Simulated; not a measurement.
# EuNi3 (Pm-3m): scan of the energy under strain, by script

What does a strain cost in EuNi3 (Pm-3m)? Wanted for EuNi3 (Pm-3m): a scan of the energy under strain.

All numbers are computed with the Python package of the program. Level of theory: DFT PBE, plane waves, PAW.

## Step 1: The structure

The structure is cubic, space group Pm-3m (No. 221). The conventional cell has a = 3.888 Å, b = 3.888 Å, c = 3.888 Å, α = 90.00°, β = 90.00°, γ = 90.00°. Eu (site symmetry m-3m) is surrounded by 12 Ni at 2.75 Å. Around Ni (site symmetry 4/mmm) lie 4 Eu at 2.75 Å and 8 Ni at 2.75 Å.

The script holds or builds the structure itself.

## Step 2: The script

Input file strain_euni3.py:

```python
"""Energy of EuNi3 under rhombohedral strain, ions carried with the cell."""

import dft as az
import matplotlib.pyplot as plt
import numpy as np

vectors0 = np.array([
    [3.88792, 0.0, 0.0],
    [0.0, 3.88792, 0.0],
    [0.0, 0.0, 3.88792],
])
sites = [
    ("Eu", (0.0, 0.0, 0.0), 7),
    ("Ni", (0.5, 0.5, 0.0), -1.5),
    ("Ni", (0.0, 0.5, 0.5), 1.5),
    ("Ni", (0.5, 0.0, 0.5), -1.5),
]


def make_crystal(cell):
    crystal = az.Crystal(lattice=az.Lattice.of(cell))
    for symbol, position, moment in sites:
        crystal = crystal.atom(symbol, position, moment=moment or None)
    return crystal

# clamped ions: the fractional positions stay as typed
values = np.linspace(-0.02, 0.02, 7)
energies = []
for d in values:
    strain = d / 2 * (np.ones((3, 3)) - np.eye(3))
    cell = vectors0 @ (np.eye(3) + strain)
    calculation = make_crystal(cell).calculation()
    calculation = calculation.occupations("Fermi-Dirac", width=0.1).spin("collinear")
    calculation = calculation.basis(520)
    calculation = calculation.kpoints(9, 9, 9)
    calculation = calculation.stress()
    data = calculation.run(threads=1, pin="off").report
    energies.append(data["free_energy_ev"] / len(sites))
    s = data["stress_gpa"]
    print(f"d = {d:+.4f}  stress xx yy zz xy (GPa, compression positive): {s[0][0]:8.3f} {s[1][1]:8.3f} {s[2][2]:8.3f} {s[0][1]:8.3f}")
energies = np.array(energies)

for value, e in zip(values, energies):
    print(f"strain {value:7.3f}   E - Emin = {1000 * (e - energies.min()):9.3f} meV/atom")
plt.figure(figsize=(4.5, 3))
plt.plot(values, 1000 * (energies - energies.min()), "o-")
plt.xlabel("strain")
plt.ylabel("meV/atom")
plt.tight_layout()
plt.savefig("strain.png", dpi=100)
curvature = 2 * np.polyfit(values, energies, 3)[1]
volume = abs(np.linalg.det(vectors0)) / len(sites)
print(f"d2E/dd2 over the volume: {curvature / volume * 160.21766:.1f} GPa")
```

## Step 3: What the engine is handed

The engine receives this input (first run):

```yaml
crystal:
  lattice:
    - [3.88792, -0.038879199999999996, -0.038879199999999996]
    - [-0.038879199999999996, 3.88792, -0.038879199999999996]
    - [-0.038879199999999996, -0.038879199999999996, 3.88792]
  atoms:
    - { symbol: Eu, position: [0.0, 0.0, 0.0], spin: 7.0 }
    - { symbol: Ni, position: [0.5, 0.5, 0.0], spin: -1.5 }
    - { symbol: Ni, position: [0.0, 0.5, 0.5], spin: 1.5 }
    - { symbol: Ni, position: [0.5, 0.0, 0.5], spin: -1.5 }
basis:
  ecutwfc: 520.0
kpoints:
  mp_grid:
    grid: [9, 9, 9]
magnetization:
  spin_polarized: true
scf:
  occupations:
    method: fermi_dirac
    width: 0.1
output:
  stress: true
```

## Step 4: Launch

Run with:

```
$ python strain_euni3.py
```

Standard output:

```text
RunWarning: the starting moments were not kept: 1 of 4 ended reversed and 3 kept their direction, counting a site from 0.1 μB. The largest reversed, site 2 (counted from 0, in the order of the report's site_moments_mub), started with +1.5 μB and closes at -2.6e-1 μB in its sphere. The SCF closed on another magnetic [...]
d = -0.0200  stress xx yy zz xy (GPa, compression positive):    1.816    1.816    1.816    0.985
d = -0.0133  stress xx yy zz xy (GPa, compression positive):    1.759    1.759    1.759    0.663
d = -0.0067  stress xx yy zz xy (GPa, compression positive):    1.724    1.724    1.724    0.335
d = +0.0000  stress xx yy zz xy (GPa, compression positive):    1.713    1.713    1.713   -0.000
d = +0.0067  stress xx yy zz xy (GPa, compression positive):    1.724    1.724    1.724   -0.340
d = +0.0133  stress xx yy zz xy (GPa, compression positive):    1.759    1.759    1.759   -0.686
d = +0.0200  stress xx yy zz xy (GPa, compression positive):    1.819    1.818    1.818   -1.037
strain  -0.020   E - Emin =     2.802 meV/atom
strain  -0.013   E - Emin =     1.250 meV/atom
strain  -0.007   E - Emin =     0.314 meV/atom
strain   0.000   E - Emin =     0.000 meV/atom
strain   0.007   E - Emin =     0.315 meV/atom
strain   0.013   E - Emin =     1.267 meV/atom
strain   0.020   E - Emin =     2.861 meV/atom
d2E/dd2 over the volume: 154.4 GPa
```

(Warnings from the package without file and line, shortened.)

Wall time 21 min (1 thread of Arm Neoverse V1, shared host); peak memory 1.4 GiB.

## Step 5: What changed from run to run

The engine's inputs for some of the other runs:

Run 2, against run 1:

```diff
@@ -3,3 +3,3 @@
-    - [3.88792, -0.038879199999999996, -0.038879199999999996]
-    - [-0.038879199999999996, 3.88792, -0.038879199999999996]
-    - [-0.038879199999999996, -0.038879199999999996, 3.88792]
+    - [3.88792, -0.025919466666666665, -0.025919466666666665]
+    - [-0.025919466666666665, 3.88792, -0.025919466666666665]
+    - [-0.025919466666666665, -0.025919466666666665, 3.88792]
```

Run 5, against run 1:

```diff
@@ -3,3 +3,3 @@
-    - [3.88792, -0.038879199999999996, -0.038879199999999996]
-    - [-0.038879199999999996, 3.88792, -0.038879199999999996]
-    - [-0.038879199999999996, -0.038879199999999996, 3.88792]
+    - [3.88792, 0.012959733333333336, 0.012959733333333336]
+    - [0.012959733333333336, 3.88792, 0.012959733333333336]
+    - [0.012959733333333336, 0.012959733333333336, 3.88792]
```

Run 7, against run 1:

```diff
@@ -3,3 +3,3 @@
-    - [3.88792, -0.038879199999999996, -0.038879199999999996]
-    - [-0.038879199999999996, 3.88792, -0.038879199999999996]
-    - [-0.038879199999999996, -0.038879199999999996, 3.88792]
+    - [3.88792, 0.038879199999999996, 0.038879199999999996]
+    - [0.038879199999999996, 3.88792, 0.038879199999999996]
+    - [0.038879199999999996, 0.038879199999999996, 3.88792]
```

## Step 6: The engine's runs

One row for each of the 7 runs:

```tsv
run	strain	energy from run 4 (meV/atom)	pressure (GPa)	moment (μB/cell)	SCF cycles	CPU time (s)
1	-0.020	2.80	1.82	5.81	16	190
2	-0.013	1.25	1.76	5.80	17	200
3	-0.007	0.31	1.72	5.80	16	190
4	0.000	0.00	1.71	5.80	18	79
5	0.007	0.32	1.72	5.80	17	200
6	0.013	1.27	1.76	5.80	17	200
7	0.020	2.86	1.82	5.81	17	190
```

Energies are free energies F = E - TS of the smeared occupations. 

## Step 7: What came out

```
                  quantity          value
curvature under the strain      154.4 GPa
             runs compared              7
           range of energy  2.86 meV/atom
      lowest point, strain          0.000
```

What this shows: Against the unstrained cell the energy per atom changes by +2.80 meV at one end of the scan and +2.86 meV at the other, and its second derivative over the volume is 154.4 GPa. Notes:
- Open f shells: without a Hubbard U, without spin-orbit coupling; the state reached hangs on the start and needn't be the lowest.
- The curvature belongs to this strain pattern and to the cell's stress; it equals a single elastic constant only for simple patterns.
- In a metal a curvature from energy changes of a few meV or less hangs on mesh and smearing, in size and even in sign.
- No functional is typed, so the default, PBE, holds.
- The structure comes from a database of computed cells and needn't be a stable or known phase.
- The ions keep their fractional positions (clamped ions). The starting moments were not kept in at least one run, so it stands on a weaker or other magnetic state than the one typed.
